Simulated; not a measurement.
**Cd2SeS: a closer look at a trial structure**

Aim: for this structure of Cd2SeS, see whether it has a gap, which orbitals make up the states near it and how charge is shared, tighten the relaxation, test it by its phonons and locate the band edges and the effective masses.

Method: DFT PBE, scalar-relativistic, plane waves, PAW.

### Step 1. The starting structure

The structure is tetragonal, space group P-4m2 (No. 115). Conventional cell: a = 4.289 Å, b = 4.289 Å, c = 6.051 Å, α = 90.00°, β = 90.00°, γ = 90.00°. Around Cd (site symmetry 2mm) lie 2 S at 2.58 Å and 2 Se at 2.67 Å. Se (site symmetry -4m2) is surrounded by 4 Cd at 2.67 Å. Around S (site symmetry -4m2) lie 4 Cd at 2.58 Å.

Structure file:

```cif
data_structure
_symmetry_space_group_name_H-M 'P 1'
_symmetry_Int_Tables_number 1
_cell_length_a 4.2890
_cell_length_b 4.2890
_cell_length_c 6.0506
_cell_angle_alpha 90.000
_cell_angle_beta 90.000
_cell_angle_gamma 90.000
_cell_volume 111.31
loop_
_atom_site_label
_atom_site_type_symbol
_atom_site_fract_x
_atom_site_fract_y
_atom_site_fract_z
_atom_site_occupancy
Cd1 Cd 0.50000 0.00000 0.76202 1
Cd2 Cd 0.00000 0.50000 0.23798 1
Se1 Se 0.00000 0.00000 0.50000 1
S1 S 0.50000 0.50000 0.00000 1
```

The cell was relaxed beforehand at this level, from a database cell with other species swapped in; it needn't be the stable form of this composition. At a tolerance of 0.02 Å it has space group P-4m2 (No. 115); it has 27.83 Å³/atom, an uncorrected energy of -0.64 eV/atom over the elements.

### Step 2. Static run: bands, density of states and charges

File input.yaml:

```yaml
crystal:
  lattice:
    - [4.2890492986, 0.0, 0.0]
    - [0.0, 4.2890492986, 0.0]
    - [0.0, 0.0, 6.0505553298]
  atoms:
    - { symbol: Cd, position: [0.5, 0.0, 0.7620160912] }
    - { symbol: Cd, position: [0.0, 0.5, 0.2379839088] }
    - { symbol: Se, position: [0.0, 0.0, 0.5] }
    - { symbol: S, position: [0.5, 0.5, 0.0] }
basis:
  ecutwfc: 420
kpoints:
  mp_grid: { grid: [8, 8, 6] }
  band_path:
    path:
      - [[0.0, 0.0, 0.0], [0.0, 0.5, 0.0], [0.5, 0.5, 0.0], [0.0, 0.0, 0.0], [0.0, 0.0, 0.5], [0.0, 0.5, 0.5], [0.5, 0.5, 0.5], [0.0, 0.0, 0.5]]
      - [[0.0, 0.5, 0.0], [0.0, 0.5, 0.5]]
      - [[0.5, 0.5, 0.0], [0.5, 0.5, 0.5]]
    npoints: 14
hamiltonian:
  xc: pbe
scf:
  occupations: { method: gaussian, width: 0.02 }
  n_extra_bands: 10
output:
  forces: true
  stress: true
  eigenvalues: true
  populations: true
  dos: { projected: true, de: 0.02, nscf_kmesh: { grid: [12, 12, 9] } }
  bader: true
  write_density: true
  write_potential: true
  elf: true
  volumetric_format: npy
```

Started as:

```console
$ dft run input.yaml --threads 1 --pin off --max-ram 2560MiB --backend cpu --events-out ev --progress --plain --runs-dir out
```

Standard output:

```text
Warning: RAYON_NUM_THREADS=1 ignored (pool sized by the plan → 1); use --threads N
scf.n_extra_bands = 10 over 31 filled bands (N_el = 62.0): the run solves 41 bands
Engine: dft, aarch64-unknown-linux-gnu
Pseudopotentials: kind: paw
Pseudopotential: Cd, paw, valence charge 20, recommended cutoff 420 eV (normal), Cd.paw
Pseudopotential: Se, paw, valence charge 16, recommended cutoff 420 eV (normal), Se.paw
Pseudopotential: S, paw, valence charge 6, recommended cutoff 420 eV (normal), S.paw
Functional definition: PBE
  parameter kappa = 0.804
  parameter beta = 0.06672455060314922
  exchange = pbe_x(kappa = kappa, mu = beta*pi^2/3)
  correlation = pbe_c(beta = beta)
Crystal: 4 atoms, lattice volume = 111.306 Å³
Basis set: ecut = 420 eV, 2173 PW (Γ), exchange–correlation on 60×60×90 points (8 copies of the dense FFT grid, shifted against one another)
Bands: 41, of which v1, the nominal top of the filled ones, is band 31 counted from 1 (30 counted from 0)
Symmetry: 8 space group operations
Space group: P-4m2 (ITA 115), of the structure as read, at distance tolerance 4.8e-5 Å
k-points: 60 of 384 (time reversal used)
Non-local potential: Cd, projectors of the file, l = 0: 3, l = 1: 2, l = 2: 2, l = 3: 1
Non-local potential: Se, projectors of the file, l = 0: 2, l = 1: 2, l = 2: 3, l = 3: 1
Non-local potential: S, projectors of the file, l = 0: 2, l = 1: 2, l = 2: 2
PAW form: soft (Blöchl's): semilocal exchange-correlation on the pseudo side does not see the compensation charge
PAW one-centre angular grid: Cd, 590 points (default); XC on 64 Gauss nodes
PAW one-centre angular grid: Se, 590 points (default); XC on 64 Gauss nodes
PAW one-centre angular grid: S, 110 points (default); XC on 64 Gauss nodes
Initial density: superposition of atomic densities (neutral atoms: chi_scale 0, normalization atom), corrected by the library's trained network
Initial wavefunctions: pseudopotential atomic-orbital guess
Functional: x = pbe(κ = 0.804, μ = 0.2195149727645171), c = pbe(β = 0.06672455060314922)
SCF iter   1: F=—  HF=-22882.599709 eV  |F-HF|=—  |Δ(HF+E_count)|=         —  Δρ=8.38e-4  dr2=1.52e-3  ethr=1.77e-3  ⟨swp⟩=6.6  Hψ=10007  notcnv=0  defer=5
preconditioner: auto → Resta (q_TF=auto, 2.475 Å⁻¹)  ε∞=3.7  [insulator: Δε(μ)=0.699 eV  Ē_g=12.798 eV  σ=0.020 eV  W_gap=1.00  n_scr=28 (ndim 8)  ℏωp=21.1 eV  f_vac=0.184  D(μ)=0.00/eV (n_scr^D=0)  ε∞_Penn≈3.7]
SCF iter   2: F=—  HF=-22882.600707 eV  |F-HF|=—  |Δ(HF+E_count)|=   9.98e-4  Δρ=4.70e-4  dr2=4.37e-4  ethr=2.45e-6  ⟨swp⟩=2.0  Hψ=4328  notcnv=0  defer=173
SCF iter   3: F=—  HF=-22882.600754 eV  |F-HF|=—  |Δ(HF+E_count)|=   4.70e-5  Δρ=2.03e-4  dr2=3.95e-5  ethr=7.05e-7  ⟨swp⟩=2.0  Hψ=3769  notcnv=0  defer=173
SCF iter   4: F=—  HF=-22882.600871 eV  |F-HF|=—  |Δ(HF+E_count)|=   1.17e-4  Δρ=9.01e-5  dr2=1.04e-5  ethr=6.37e-8  ⟨swp⟩=2.4  Hψ=3477  notcnv=0  defer=173
SCF iter   5: F=—  HF=-22882.600888 eV  |F-HF|=—  |Δ(HF+E_count)|=   1.68e-5  Δρ=3.50e-5  dr2=2.37e-6  ethr=1.69e-8  ⟨swp⟩=2.0  Hψ=3315  notcnv=0  defer=173
SCF iter   6: F=—  HF=-22882.600889 eV  |F-HF|=—  |Δ(HF+E_count)|=   1.26e-6  Δρ=9.57e-6  dr2=1.05e-7  ethr=3.82e-9  ⟨swp⟩=2.0  Hψ=3324  notcnv=0  defer=173
SCF iter   7: F=-22882.600889 eV  HF=-22882.600889 eV  |F-HF|=1.14e-8  |Δ(HF+E_count)|=   2.02e-7  Δρ=5.42e-6  dr2=2.92e-8  ethr=1.61e-10  ⟨swp⟩=12.6  Hψ=16724  notcnv=0
SCF 1 converged in 7 iterations: F = -22882.600889 eV  dr2 = 2.92e-8
NSCF: frozen V_eff on 129 k-points
NSCF: frozen V_eff on 140 k-points
SCF converged after 7 iterations
Free energy (F): -22882.600889 eV
Harris-Foulkes:  -22882.600889 eV  (|F-HF|=1.14e-8)
Internal energy: -22882.600889 eV  (E = F + TS)
E sigma→0 (E₀):  -22882.600889 eV
Fermi energy:    6.898076 eV
--- Per-component energies (eV) ---
  E_band       = -1433.124132
  E_kinetic    = 1233.566193
  E_local      = -10703.751229  (includes V_loc(G=0)·N_el)
  E_nonlocal   = -500.003004
  E_hartree    = 5015.892800
  E_xc         = -553.902723
  E_vxc        = -627.619633  (∫ρ·V_xc dr)
  E_paw        = -10678.746227  (= ΣΔE_a)
  E_vpaw       = -867.117145  (= ΣTr[D̂ρ^β])
  E_aug_tail   = -0.000576  (compensation charges beyond the density's cutoff)
  E_ewald      = -6695.656123
  E_smearing   = -0.000000  (= −TS)
  E_closure    = -0.000000  (closes the sum)
  Σ components = -22882.600889   (vs F -22882.600889, Δ=0.00e0)
--- Forces (eV/Å), atoms counted from 1 ---
  atom   1  Cd    -0.00000000     0.00000000     0.00103442
  atom   2  Cd    -0.00000000     0.00000000    -0.00103442
  atom   3  Se     0.00000000     0.00000000     0.00000000
  atom   4  S      0.00000000     0.00000000     0.00000000
  max |Σ_I F_I| component: 3.47e-18 eV/Å
--- Stress (GPa, compression-positive) ---
       -0.020811       0.000000      -0.000000
        0.000000      -0.020811       0.000000
       -0.000000       0.000000       0.031115
  P = ⅓ Tr σ = -0.0035 GPa (-0.035 kbar)
--- Band table (eV; the first three rows and the last of 60) ---
  k-point 0: bands = ["-94.8742", "-94.8742", "-55.9551", "-55.9551", "-55.9452", "-55.9449", "-55.9326", "-55.9326", "-39.8852", "-39.8847", "-39.8847", "-39.8739", "-39.8710", "-5.6826", "-5.2102", "-1.1579", "-1.1579", "-1.1545", "-0.9723", "-0.8955", "-0.8955", "-0.7936", "-0.7935", "-0.7291", "-0.4285", "2.7322", "4.7768", "4.7768", "6.5022", "6.5414", "6.5414", "7.2544", "9.9485", "10.4729", "12.7495", "12.7495", "12.7548", "15.4518", "16.6400", "16.6400", "16.8069"]
  k-point 1: bands = ["-94.8742", "-94.8742", "-55.9551", "-55.9551", "-55.9452", "-55.9449", "-55.9326", "-55.9326", "-39.8852", "-39.8847", "-39.8847", "-39.8739", "-39.8710", "-5.6516", "-5.2403", "-1.1430", "-1.1430", "-1.1361", "-0.9667", "-0.9151", "-0.9151", "-0.7993", "-0.7898", "-0.7330", "-0.5112", "2.9339", "4.8676", "4.8676", "5.8334", "6.4078", "6.4078", "7.9798", "10.0436", "10.4999", "12.4091", "12.9475", "12.9475", "15.1119", "16.1354", "16.1354", "16.6736"]
  k-point 2: bands = ["-94.8742", "-94.8742", "-55.9551", "-55.9551", "-55.9451", "-55.9449", "-55.9326", "-55.9326", "-39.8852", "-39.8847", "-39.8847", "-39.8739", "-39.8710", "-5.5680", "-5.3223", "-1.1016", "-1.1016", "-1.0796", "-0.9658", "-0.9658", "-0.9593", "-0.8139", "-0.7799", "-0.7430", "-0.6774", "3.4545", "4.9658", "5.1104", "5.1104", "6.0837", "6.0837", "8.9700", "10.1810", "10.6029", "11.7213", "13.4868", "13.4868", "14.5979", "15.1988", "15.1988", "15.4065"]
  k-point 59: bands = ["-94.8742", "-94.8742", "-55.9552", "-55.9552", "-55.9450", "-55.9450", "-55.9328", "-55.9327", "-39.8851", "-39.8847", "-39.8847", "-39.8737", "-39.8710", "-5.2438", "-5.1818", "-0.9983", "-0.9756", "-0.9756", "-0.9328", "-0.8235", "-0.8235", "-0.7843", "-0.7843", "-0.3337", "-0.2929", "2.7948", "2.7948", "4.4072", "4.4928", "4.4928", "4.5633", "11.4830", "11.4830", "11.7977", "11.8814", "13.2011", "13.3446", "14.3658", "14.3658", "16.8995", "16.8995"]
--- Löwdin populations: 4 sites ---
  site symbol       q [e]
     0     Cd     18.7646
     1     Cd     18.7646
     2     Se     17.0322
     3      S      7.0623
  spilling = 0.006069 (of n_electrons = 62.000000)
--- Bader charges: 4 sites ---
  site symbol  charge [e]  shift [e]
     0     Cd      0.7893     0.0027
     1     Cd      0.7893     0.0027
     2     Se     -0.7270     0.0024
     3      S     -0.8516     0.0031
  estimated error of the sums over rays = 3.1e-4 e
```

Wall time 4 min (1 thread of Arm Neoverse N1, shared host); peak memory 0.63 GiB.

Per atom:

| atom | Löwdin electrons | Bader charge (e) | Bader volume (Å³) |
| --- | --- | --- | --- |
| Cd1 | 18.76 | +0.79 | 22.9 |
| Cd2 | 18.76 | +0.79 | 22.9 |
| Se3 | 17.03 | -0.73 | 34.8 |
| S4 | 7.06 | -0.85 | 30.7 |

The Löwdin counts miss 0.38 of the 62 electrons, which the atomic orbitals do not span, so they are no charges.

bands.tsv at the labelled points (eV, zero at the valence-band top; the bands nearest the gap):

```
point  band 28  band 29  band 30  band 31  band 32  band 33  band 34  band 35
    Γ    -1.76    -0.04     0.00     0.00     0.71     3.41     3.93     6.21
    X    -1.91    -1.87    -0.99    -0.47     3.74     3.86     5.71     6.10
    M    -1.87    -1.71    -1.71    -1.57     3.20     3.60     3.96     3.96
    Γ    -1.76    -0.04     0.00     0.00     0.71     3.41     3.93     6.21
    Z    -1.22    -1.22    -0.71    -0.71     3.24     3.29     4.45     4.58
    R    -0.98    -0.74    -0.68    -0.45     2.49     2.68     6.56     6.59
    A    -2.13    -2.05    -2.05    -1.98     4.94     4.94     5.26     5.34
    Z    -1.22    -1.22    -0.71    -0.71     3.24     3.29     4.45     4.58
    X    -1.91    -1.87    -0.99    -0.47     3.74     3.86     5.71     6.10
    R    -0.98    -0.74    -0.68    -0.45     2.49     2.68     6.56     6.59
    M    -1.87    -1.71    -1.71    -1.57     3.20     3.60     3.96     3.96
    A    -2.13    -2.05    -2.05    -1.98     4.94     4.94     5.26     5.34
```

Highest filled and lowest empty level along the path:

```
distance (1/Å)  highest filled (eV)  lowest empty (eV)
          0.00                 0.00               0.71
          0.21                -0.05               1.58
          0.42                -0.19               2.59
          0.63                -0.42               3.46
          0.84                -0.58               3.84
          1.05                -1.16               4.05
          1.26                -1.53               3.49
          1.46                -1.57               3.20
          1.76                -1.40               3.54
          2.06                -0.74               2.92
          2.35                -0.11               1.30
          2.58                -0.03               0.92
          2.72                -0.21               1.72
          2.87                -0.51               2.56
          3.02                -0.71               3.24
          3.23                -0.66               3.24
          3.44                -0.55               2.95
          3.65                -0.46               2.56
          3.86                -0.61               2.65
          4.07                -1.00               3.55
          4.28                -1.51               4.50
          4.49                -1.98               4.94
          4.78                -1.23               4.30
          5.08                -0.58               3.69
          5.37                -0.64               3.30
          5.56                -0.47               3.72
          5.71                -0.46               3.35
          5.85                -0.45               2.83
          6.00                -0.45               2.50
          6.11                -1.59               3.26
          6.26                -1.74               3.77
          6.41                -1.91               4.63
          6.56                -1.98               4.94
```

Counts of states by energy window (eV from the valence-band top), total and by projection:

```csv
from,to,total,Cd 5s,Cd 4d,Se 4p,S 3p
-7,-6,1.41,0.01,1.28,0.01,0.00
-6,-5,0.00,0.00,0.00,0.00,0.00
-5,-4,0.12,0.03,0.00,0.03,0.05
-4,-3,3.07,0.93,0.09,0.89,1.04
-3,-2,1.65,0.15,0.08,0.49,0.82
-2,-1,4.59,0.09,0.19,1.92,2.18
-1,0,2.57,0.02,0.13,1.55,0.79
0,1,0.00,0.00,0.00,0.00,0.00
1,2,0.09,0.05,0.00,0.01,0.01
2,3,0.68,0.37,0.00,0.09,0.09
3,4,2.18,0.93,0.00,0.25,0.25
4,5,2.08,0.66,0.00,0.23,0.21
5,6,2.52,0.15,0.00,0.09,0.08
```

Below -7 eV lie 49 or so more states.

Density in a lattice plane of the grid's cell (edges 4.29 and 6.05 Å, at 0.000 of the third edge), which holds Cd and Se.

Values in e/Å³, 12 rows by 8 columns:
```
 0.02  0.03  0.09  0.41  0.94  0.41  0.09  0.03
 0.04  0.06  0.29  3.80 12.23  3.80  0.29  0.06
 0.12  0.14  0.46  7.82 25.22  7.82  0.46  0.14
 0.54  0.42  0.37  2.21  6.97  2.21  0.37  0.42
 6.06  1.54  0.43  0.28  0.40  0.28  0.43  1.54
41.47  5.22  0.47  0.12  0.08  0.12  0.47  5.22
 6.06  1.46  0.30  0.07  0.03  0.07  0.30  1.46
 0.54  0.35  0.12  0.03  0.01  0.03  0.12  0.35
 0.12  0.09  0.04  0.02  0.01  0.02  0.04  0.09
 0.04  0.03  0.02  0.01  0.01  0.01  0.02  0.03
 0.02  0.01  0.02  0.02  0.03  0.02  0.02  0.01
 0.00  0.01  0.03  0.07  0.09  0.07  0.03  0.01
```
Columns run along the first of these edges and rows up along the second, over one cell in 8 and 12 even steps from the bottom left corner. Atoms in the plane (fractional): Cd at (0.50, 0.76), Se at (0.00, 0.50).

ELF in the same plane.

Ten even steps from '0' (0.01) to '9' (0.90):
```
000001111111110000
000011233333211000
000112345654321100
221112468986421112
553212468986421235
776422357775322467
888742234543224788
778874212221247887
247887421112478874
126887521112578862
246887521012578864
778876420002467887
888765310001356788
777642100000124677
554321000000012345
221100000000000112
000000000000000000
000000000000000000
000000000000000000
000000011111000000
```
Columns run along the first of these edges and rows up along the second, over one cell in 18 and 20 even steps from the bottom left corner. Atoms in the plane (fractional): Cd at (0.50, 0.76), Se at (0.00, 0.50).

Both are smooth fields of the valence electrons: close to the nuclei they are not physical.

Maxima of ELF outside the ion cores: 0.89 in the shell around S, 0.8 Å from S; 0.82 in the shell around Se, 0.9 Å from Se.

### Step 3. Changing settings: xc pbesol

File input.yaml:

```yaml
crystal:
  lattice:
    - [4.2890492986, 0.0, 0.0]
    - [0.0, 4.2890492986, 0.0]
    - [0.0, 0.0, 6.0505553298]
  atoms:
    - { symbol: Cd, position: [0.5, 0.0, 0.7620160912] }
    - { symbol: Cd, position: [0.0, 0.5, 0.2379839088] }
    - { symbol: Se, position: [0.0, 0.0, 0.5] }
    - { symbol: S, position: [0.5, 0.5, 0.0] }
basis:
  ecutwfc: 420
kpoints:
  mp_grid: { grid: [8, 8, 6] }
hamiltonian:
  xc: pbesol
scf:
  occupations: { method: gaussian, width: 0.02 }
output:
  forces: true
  eigenvalues: true
  stress: true
```

Started as:

```console
$ dft run input.yaml --threads 1 --pin off --max-ram 2560MiB --backend cpu --events-out ev --progress --plain --runs-dir out
```

Standard output, cut to the lines that bear on the results:

```text
Warning: RAYON_NUM_THREADS=1 ignored (pool sized by the plan → 1); use --threads N
[...]
[... 4 set-up lines as earlier in the session ...]
Functional definition: PBEsol
[...]
Crystal: 4 atoms, lattice volume = 111.306 Å³
[...]
--- Forces (eV/Å), atoms counted from 1 ---
  atom   1  Cd    -0.00000000     0.00000000    -0.00543831
  atom   2  Cd    -0.00000000     0.00000000     0.00543831
  atom   3  Se     0.00000000     0.00000000     0.00000000
  atom   4  S      0.00000000     0.00000000     0.00000000
[...]
--- Stress (GPa, compression-positive) ---
       -2.719407       0.000000      -0.000000
        0.000000      -2.719407       0.000000
       -0.000000       0.000000      -2.662058
  P = ⅓ Tr σ = -2.7003 GPa (-27.003 kbar)
--- Band table (eV; the first three rows and the last of 60) ---
[...]
```

It took 43 s on 1 thread of Arm Neoverse N1, shared host; peak memory 0.45 GiB.

| run | ending | energy change | pressure (GPa) | gap (eV) | force (eV/Å) | cycles | time |
| --- | --- | --- | --- | --- | --- | --- | --- |
| step 2 | converged | - | 0.0 | 0.71 | 0.00 | 7 | 4 min |
| variant | converged | not comparable | -2.7 | 0.59 | 0.01 | 8 | 43 s |

After a change of functional the difference of the totals has no physical meaning; the pressure goes from 0.0 to -2.7 GPa and the gap on the mesh goes from 0.71 to 0.59 eV. At this fixed cell a lower pressure means that this functional prefers a smaller volume than the reference.

[end of part 1 of 3]
